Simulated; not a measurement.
**Hg3AsS4Cl: the cell at several levels of theory**

Cell and atoms of Hg3AsS4Cl, database structure are relaxed in turn with PBE-D3(BJ) and r2SCAN+rVV10.

The runs shown are made with an electronic-structure code. PAW datasets, plane waves, zero pressure. No spin polarisation and no zero-point or thermal motion.

## (1) The system as given

It is hexagonal, P6_3mc (No. 186); a = 7.590 Å, c = 9.675 Å in the conventional setting, 26.81 Å³ an atom. Hg has 3 S at 2.50–2.58 Å and 1 Cl at 2.96 Å; As has 3 S at 2.31 Å; S has 3 Hg at 2.50 Å; S has 1 As at 2.31 Å and 2 Hg at 2.58 Å; Cl has 3 Hg at 2.96 Å.

Coordinates:

```
Hg As S Cl
1.0
     7.58965    0.00000    0.00000
    -3.79483    6.57283    0.00000
     0.00000    0.00000    9.67491
Hg As S Cl
6 2 8 2
Direct
  0.49781 0.99562 0.24346
  0.50219 0.00438 0.74346
  0.99562 0.49781 0.74346
  0.50219 0.49781 0.74346
  0.49781 0.50219 0.24346
  0.00438 0.50219 0.24346
  0.00000 0.00000 0.23020
  0.00000 0.00000 0.73020
  0.33333 0.66667 0.11475
  0.70286 0.85143 0.85680
  0.85143 0.14857 0.35680
  0.14857 0.29714 0.85680
  0.29714 0.14857 0.35680
  0.66667 0.33333 0.61475
  0.14857 0.85143 0.85680
  0.85143 0.70286 0.35680
  0.66667 0.33333 0.04155
  0.33333 0.66667 0.54155
```

## (2) Relaxing with PBE-D3(BJ)

input.yaml reads:

```yaml
crystal:
  lattice:
    - [7.5896518104, 0.0, 0.0]
    - [-3.7948259052, 6.5728312737, 0.0]
    - [0.0, 0.0, 9.674907]
  atoms:
    - { symbol: Hg, position: [0.497811, 0.995622, 0.243462] }
    - { symbol: Hg, position: [0.502189, 0.004378, 0.743462] }
    - { symbol: Hg, position: [0.995622, 0.497811, 0.743462] }
    - { symbol: Hg, position: [0.502189, 0.497811, 0.743462] }
    - { symbol: Hg, position: [0.497811, 0.502189, 0.243462] }
    - { symbol: Hg, position: [0.004378, 0.502189, 0.243462] }
    - { symbol: As, position: [0.0, 0.0, 0.230203] }
    - { symbol: As, position: [0.0, 0.0, 0.730203] }
    - { symbol: S, position: [0.33333333, 0.66666667, 0.114752] }
    - { symbol: S, position: [0.702861, 0.8514305, 0.856803] }
    - { symbol: S, position: [0.8514305, 0.1485695, 0.356803] }
    - { symbol: S, position: [0.1485695, 0.297139, 0.856803] }
    - { symbol: S, position: [0.297139, 0.1485695, 0.356803] }
    - { symbol: S, position: [0.66666667, 0.33333333, 0.614752] }
    - { symbol: S, position: [0.1485695, 0.8514305, 0.856803] }
    - { symbol: S, position: [0.8514305, 0.702861, 0.356803] }
    - { symbol: Cl, position: [0.66666667, 0.33333333, 0.04155] }
    - { symbol: Cl, position: [0.33333333, 0.66666667, 0.54155] }
kpoints:
  mp_grid: { grid: [6, 6, 4] }
hamiltonian:
  xc: pbe
  dispersion: d3bj
scf:
  occupations: { method: fermi_dirac, width: 0.02 }
relax:
  f_tol: 0.005
  cell: {}
```

Log:

```text
Engine: dft, x86_64-unknown-linux-gnu
Pseudopotentials: kind: paw
Pseudopotential: Hg, paw, valence charge 20, recommended cutoff 420 eV (normal), Hg.paw
Pseudopotential: As, paw, valence charge 15, recommended cutoff 420 eV (normal), As.paw
Pseudopotential: S, paw, valence charge 6, recommended cutoff 420 eV (normal), S.paw
Pseudopotential: Cl, paw, valence charge 7, recommended cutoff 420 eV (normal), Cl.paw
Functional definition: PBE
  parameter kappa = 0.804
  parameter beta = 0.06672455060314922
  exchange = pbe_x(kappa = kappa, mu = beta*pi^2/3)
  correlation = pbe_c(beta = beta)
Crystal: 18 atoms, lattice volume = 482.638 Å³
Basis set: ecut = 420 eV, 9465 PW (Γ), exchange–correlation on 108×108×144 points (8 copies of the dense FFT grid, shifted against one another)
Bands: 128, of which v1, the nominal top of the filled ones, is band 106 counted from 1 (105 counted from 0)
Symmetry: 12 space group operations
Space group: P63mc (ITA 186), of the structure as read, at distance tolerance 7.8e-5 Å
k-points: 21 of 144 (time reversal used)
Non-local potential: Hg, projectors of the file, l = 0: 3, l = 1: 2, l = 2: 2, l = 3: 1
Non-local potential: As, projectors of the file, l = 0: 2, l = 1: 2, l = 2: 3, l = 3: 1
Non-local potential: S, projectors of the file, l = 0: 2, l = 1: 2, l = 2: 2
Non-local potential: Cl, projectors of the file, l = 0: 2, l = 1: 2, l = 2: 2
PAW form: soft (Blöchl's): semilocal exchange-correlation on the pseudo side does not see the compensation charge
PAW one-centre angular grid: Hg, 590 points (default); XC on 64 Gauss nodes
PAW one-centre angular grid: As, 590 points (default); XC on 64 Gauss nodes
PAW one-centre angular grid: S, 110 points (default); XC on 64 Gauss nodes
PAW one-centre angular grid: Cl, 110 points (default); XC on 64 Gauss nodes
Initial density: superposition of atomic densities (neutral atoms: chi_scale 0, normalization atom), corrected by the library's trained network
Initial wavefunctions: pseudopotential atomic-orbital guess
Functional: x = pbe(κ = 0.804, μ = 0.2195149727645171), c = pbe(β = 0.06672455060314922)
SCF iter   1: F=—  HF=-101977.749834 eV  |F-HF|=—  |Δ(HF+E_count)|=         —  Δρ=1.73e-3  dr2=1.99e-2  ethr=1.77e-3  ⟨swp⟩=6.0  Hψ=9806  notcnv=0  defer=75
preconditioner: auto → Resta (q_TF=auto, 2.379 Å⁻¹)  ε∞=5.3  [insulator: Δε(μ)=1.503 eV  Ē_g=9.771 eV  σ=0.020 eV  W_gap=1.00  n_scr=108 (ndim 8)  ℏωp=20.3 eV  f_vac=0.109  D(μ)=0.00/eV (n_scr^D=0)  ε∞_Penn≈5.3]
SCF iter   2: F=—  HF=-101977.755742 eV  |F-HF|=—  |Δ(HF+E_count)|=   5.91e-3  Δρ=9.00e-4  dr2=4.07e-3  ethr=9.37e-6  ⟨swp⟩=2.0  Hψ=4735  notcnv=0  defer=346
SCF iter   3: F=—  HF=-101977.758167 eV  |F-HF|=—  |Δ(HF+E_count)|=   2.43e-3  Δρ=2.65e-4  dr2=5.22e-4  ethr=1.92e-6  ⟨swp⟩=2.0  Hψ=3848  notcnv=0  defer=346
SCF iter   4: F=—  HF=-101977.760128 eV  |F-HF|=—  |Δ(HF+E_count)|=   1.96e-3  Δρ=7.67e-5  dr2=5.12e-5  ethr=2.46e-7  ⟨swp⟩=2.0  Hψ=4061  notcnv=0  defer=346
SCF iter   5: F=—  HF=-101977.758693 eV  |F-HF|=—  |Δ(HF+E_count)|=   1.44e-3  Δρ=3.43e-5  dr2=9.60e-6  ethr=2.42e-8  ⟨swp⟩=2.0  Hψ=4061  notcnv=0  defer=346
SCF iter   6: F=—  HF=-101977.758695 eV  |F-HF|=—  |Δ(HF+E_count)|=   1.75e-6  Δρ=1.24e-5  dr2=1.45e-6  ethr=4.53e-9  ⟨swp⟩=2.0  Hψ=4061  notcnv=0  defer=346
SCF iter   7: F=—  HF=-101977.758696 eV  |F-HF|=—  |Δ(HF+E_count)|=   1.53e-6  Δρ=4.65e-6  dr2=1.61e-7  ethr=6.85e-10  ⟨swp⟩=2.0  Hψ=4061  notcnv=0  defer=346
SCF iter   8: F=-101977.758696 eV  HF=-101977.758696 eV  |F-HF|=2.07e-8  |Δ(HF+E_count)|=   3.13e-7  Δρ=1.55e-6  dr2=1.84e-8  ethr=4.72e-11  ⟨swp⟩=4.0  Hψ=8199  notcnv=0
SCF 1 converged in 8 iterations: F = -101977.758696 eV  dr2 = 1.84e-8
relax step   1: F+E_penalty+E_count = -101977.75869643 eV  Δ(F+E_penalty+E_count) = +0.000e0 eV  max|allowed force component| = 6.808e-2 eV/Å  Δτ_max = 0.0000 Å  P = -2.024 GPa  Ω = 482.638 Å³  (8 SCF iters, dr2 threshold 1.00e-7 eV, accepted)
[... from here on, the SCF cycles and remarks between the steps are left out ...]
relax step   2: F+E_penalty+E_count = -101978.02406806 eV  Δ(F+E_penalty+E_count) = -2.654e-1 eV  max|allowed force component| = 1.196e-1 eV/Å  Δτ_max = 0.1512 Å  P = +0.398 GPa  Ω = 435.423 Å³  energy of the carried Pulay correction = +6.788e-3 eV  (7 SCF iters, dr2 threshold 1.80e-6 eV, accepted)
relax step   3: F+E_penalty+E_count = -101978.07972369 eV  Δ(F+E_penalty+E_count) = -5.566e-2 eV  max|allowed force component| = 6.337e-2 eV/Å  Δτ_max = 0.0265 Å  P = -0.003 GPa  Ω = 438.058 Å³  energy of the carried Pulay correction = +6.391e-3 eV  (5 SCF iters, dr2 threshold 1.80e-6 eV, accepted)
relax step   4: F+E_penalty+E_count = -101978.10525980 eV  Δ(F+E_penalty+E_count) = -2.554e-2 eV  max|allowed force component| = 1.228e-1 eV/Å  Δτ_max = 0.0365 Å  P = +0.100 GPa  Ω = 432.216 Å³  energy of the carried Pulay correction = +7.275e-3 eV  (7 SCF iters, dr2 threshold 4.05e-7 eV, accepted)
relax step   5: F+E_penalty+E_count = -101978.10222626 eV  Δ(F+E_penalty+E_count) = +3.034e-3 eV  max|allowed force component| = 1.503e-1 eV/Å  Δτ_max = 0.0569 Å  P = -0.070 GPa  Ω = 432.639 Å³  energy of the carried Pulay correction = +7.211e-3 eV  (7 SCF iters, dr2 threshold 9.42e-7 eV, rejected (line search))
relax step   6: F+E_penalty+E_count = -101978.11029634 eV  Δ(F+E_penalty+E_count) = -5.037e-3 eV  max|allowed force component| = 1.975e-2 eV/Å  Δτ_max = 0.0284 Å  P = +0.010 GPa  Ω = 433.108 Å³  energy of the carried Pulay correction = +7.139e-3 eV  (9 SCF iters, accepted)
relax step   7: F+E_penalty+E_count = -101978.11040960 eV  Δ(F+E_penalty+E_count) = -1.133e-4 eV  max|allowed force component| = 4.330e-3 eV/Å  Δτ_max = 0.0029 Å  P = +0.001 GPa  Ω = 432.916 Å³  energy of the carried Pulay correction = +7.168e-3 eV  (5 SCF iters, dr2 threshold 2.44e-8 eV, accepted)
relax step   8: F+E_penalty+E_count = -101978.10379811 eV  Δ(F+E_penalty+E_count) = +6.611e-3 eV  max|allowed force component| = 4.364e-3 eV/Å  Δτ_max = 0.0000 Å  P = -0.001 GPa  Ω = 432.916 Å³  stress off target by 7.33e-3 GPa  SCF on the basis re-selected at this cell (its energy is not comparable with the rows above)  (6 SCF iters)
basis re-selected at this cell: Δ(F+E_penalty+E_count) = +6.611e-3 eV, ΔP = -0.002 GPa vs the last step (what re-selecting the basis moved, of the pressure what is left beyond the Pulay correction that the steps carried, after the strain that the cell walked since its last selection, with what the two solves' SCF thresholds leave and, on support functions, any second-order correction that the steps lacked; it is no measure of the basis error at this ecutwfc). The dense FFT grid was sized anew with the basis: this SCF ran on 54×54×60 points, the steps before it on 54×54×72, so part of this shift can come from that change (see relax.cell in the input reference). This SCF's stress stands 7.33e-3 GPa from its target on what of the cell is left free (relax.cell.stress_tol is 5.00e-2 GPa) and its largest allowed force component is 4.36e-3 eV/Å (relax.f_tol is 5.00e-3 eV/Å): within both
SCF converged after 6 iterations
Free energy (F): -101978.103798 eV
Harris-Foulkes:  -101978.103798 eV  (|F-HF|=4.37e-11)
Internal energy: -101978.103798 eV  (E = F + TS)
E sigma→0 (E₀):  -101978.103798 eV
Fermi energy:    7.961535 eV
--- Per-component energies (eV) ---
  E_band       = -3585.346610
  E_kinetic    = 4990.262764
  E_local      = -26065.041857  (includes V_loc(G=0)·N_el)
  E_nonlocal   = -613.777810
  E_hartree    = 11489.315616
  E_xc         = -2464.787707
  E_vxc        = -2665.889150  (∫ρ·V_xc dr)
  E_paw        = -69455.071352  (= ΣΔE_a)
  E_vpaw       = -2209.537926  (= ΣTr[D̂ρ^β])
  E_aug_tail   = 0.005856  (compensation charges beyond the density's cutoff)
  E_ewald      = -19853.424634
  E_disp       = -5.584675  (pairwise vdW)
  E_smearing   = -0.000000  (= −TS)
  E_closure    = -0.000000  (closes the sum)
  Σ components = -101978.103798   (vs F -101978.103798, Δ=0.00e0)
--- Forces (eV/Å), atoms counted from 1 ---
  atom   1  Hg     0.00000000    -0.00304788    -0.00178734
  atom   2  Hg     0.00000000     0.00304788    -0.00178734
  atom   3  Hg    -0.00263955    -0.00152394    -0.00178734
  atom   4  Hg     0.00263955    -0.00152394    -0.00178734
  atom   5  Hg    -0.00263955     0.00152394    -0.00178734
  atom   6  Hg     0.00263955     0.00152394    -0.00178734
  atom   7  As    -0.00000000    -0.00000000     0.00092161
  atom   8  As     0.00000000     0.00000000     0.00092161
  atom   9  S     -0.00000000     0.00000000     0.00436355
  atom  10  S      0.00204465     0.00118048    -0.00055616
  atom  11  S      0.00204465    -0.00118048    -0.00055616
  atom  12  S      0.00000000    -0.00236096    -0.00055616
  atom  13  S     -0.00204465    -0.00118048    -0.00055616
  atom  14  S      0.00000000    -0.00000000     0.00436355
  atom  15  S     -0.00204465     0.00118048    -0.00055616
  atom  16  S      0.00000000     0.00236096    -0.00055616
  atom  17  Cl     0.00000000     0.00000000     0.00174457
  atom  18  Cl     0.00000000    -0.00000000     0.00174457
  max |Σ_I F_I| component: 1.57e-6 eV/Å
--- Stress (GPa, compression-positive) ---
        0.002446       0.000000       0.000000
        0.000000       0.002446      -0.000000
        0.000000      -0.000000      -0.007328
  P = ⅓ Tr σ = -0.0008 GPa (-0.008 kbar)
--- Band table (eV; the first three rows and the last of 21) ---
  k-point 0: bands = ["-106.6171", "-106.6171", "-106.6171", "-106.6171", "-106.6171", "-106.6171", "-55.1301", "-55.1301", "-55.1284", "-55.1284", "-55.1283", "-55.1283", "-55.0953", "-55.0953", "-55.0953", "-55.0953", "-55.0944", "-55.0944", "-55.0477", "-55.0477", "-55.0467", "-55.0467", "-55.0466", "-55.0466", "-28.5505", "-28.5505", "-28.5505", "-28.5505", "-28.4870", "-28.4870", "-28.4870", "-28.4870", "-28.4568", "-28.4565", "-6.9781", "-6.7226", "-6.5368", "-6.5259", "-5.1721", "-5.1559", "-5.0135", "-5.0135", "-4.9930", "-4.9930", "-2.0617", "-1.7503", "0.5957", "0.5957", "0.6570", "0.6570", "0.8512", "0.9084", "0.9756", "0.9756", "1.0000", "1.0010", "1.0010", "1.0537", "1.0897", "1.0897", "1.1884", "1.1884", "1.2038", "1.3678", "1.3678", "1.3739", "1.4384", "1.4384", "1.4577", "1.4577", "1.4764", "1.6741", "1.6741", "1.7260", "1.7361", "1.7912", "2.3222", "2.5168", "2.5168", "3.1214", "3.1214", "3.3878", "3.6436", "3.6436", "4.0747", "4.0747", "4.2523", "4.8488", "4.8488", "5.0989", "5.2691", "5.3977", "5.3977", "5.6572", "5.8929", "5.8929", "6.1441", "6.1441", "6.1999", "6.2619", "6.4928", "6.7300", "6.7300", "6.8111", "6.8111", "6.8850", "8.7095", "9.2429", "9.2429", "10.0235", "10.1006", "10.1006", "10.3826", "10.5899", "10.6917", "10.6917", "11.1064", "11.1064", "11.5088", "13.1064", "13.1064", "13.1112", "13.4389", "13.4389", "13.5254", "13.6002", "13.6002", "14.2451"]
[... 3 lines left out ...]
--- Relaxed structure (7 steps of the walk, 6 accepted, 1 SCFs on fresh bases) ---
  F+E_penalty+E_count = -101978.10379811 eV   max|allowed force component| = 4.364e-3 eV/Å   (the final SCF, on the basis selected at the relaxed cell)
  cell:  # Å, volume = 432.9157 Å³
    - [7.5151794192584465, 2.9815489383235445e-33, 7.2054099342819e-33]
    - [-3.7575897096292232, 6.508336291075799, -1.1550191914976259e-17]
    - [5.0676384836993314e-33, -1.700135420436101e-17, 8.851033154959662]
  atoms:
    - { symbol: Hg, position: [0.4964445627187276, 0.9928891254374552, 0.24623935889958407] }
    - { symbol: Hg, position: [0.5035554372812722, 0.007110874562544537, 0.746239358899584] }
    - { symbol: Hg, position: [0.9928891254374554, 0.4964445627187276, 0.746239358899584] }
    - { symbol: Hg, position: [0.5035554372812722, 0.4964445627187276, 0.746239358899584] }
    - { symbol: Hg, position: [0.4964445627187278, 0.5035554372812723, 0.24623935889958407] }
    - { symbol: Hg, position: [0.007110874562544556, 0.5035554372812723, 0.24623935889958407] }
    - { symbol: As, position: [-1.2136860990915867e-19, -2.0543679537216316e-19, 0.22281823213373553] }
    - { symbol: As, position: [-1.2136860990915876e-19, -2.0543679537216297e-19, 0.7228182321337354] }
    - { symbol: S, position: [0.33333333333333326, 0.6666666666666665, 0.10268878508918919] }
    - { symbol: S, position: [0.7040549784863314, 0.8520274892431656, 0.8648796122921675] }
    - { symbol: S, position: [0.8520274892431656, 0.1479725107568342, 0.3648796122921674] }
    - { symbol: S, position: [0.1479725107568342, 0.2959450215136684, 0.8648796122921675] }
    - { symbol: S, position: [0.2959450215136684, 0.1479725107568342, 0.3648796122921675] }
    - { symbol: S, position: [0.6666666666666665, 0.33333333333333326, 0.6026887850891891] }
    - { symbol: S, position: [0.1479725107568342, 0.8520274892431656, 0.8648796122921675] }
    - { symbol: S, position: [0.8520274892431656, 0.7040549784863313, 0.3648796122921674] }
    - { symbol: Cl, position: [0.6666666666666665, 0.33333333333333326, 0.028436069201820277] }
    - { symbol: Cl, position: [0.33333333333333326, 0.6666666666666665, 0.5284360692018202] }
```

Run time: 36 s. Hardware: 1 × NVIDIA H100 80GB HBM3 with 4 threads of AMD EPYC 7R13 (Zen 3), shared host; peak host memory 1.3 GiB.

Step by step:

```csv
step,energy change (meV/atom),largest force (eV/Å),pressure (GPa),volume (Å³/atom)
1,0.0,0.0681,-2.02,26.813
2,-14.7,0.1196,0.40,24.190
3,-17.8,0.0634,0.00,24.337
4,-19.3,0.1228,0.10,24.012
5*,-19.1,0.1503,-0.07,24.035
6,-19.5,0.0197,0.01,24.062
7,-19.5,0.0043,0.00,24.051
8,-19.2,0.0044,0.00,24.051
```

A star marks a trial step that the optimiser took back.

Step 8 solves the same cell on a plane-wave basis chosen anew, so the energy can jump there without a move.

The table lists every geometry solved, with passes on a fresh basis, whose energies don't compare exactly with the rows above.

|  | before | after | change |
| --- | --- | --- | --- |
| a (Å) | 7.590 | 7.515 | -0.98 % |
| c (Å) | 9.675 | 8.851 | -8.52 % |
| volume (Å³/atom) | 26.813 | 24.051 | -10.30 % |
| shortest distance (Å) | 2.305 | 2.300 | -0.22 % |
| space group | P6_3mc | P6_3mc | same |

[end of part 1 of 2]
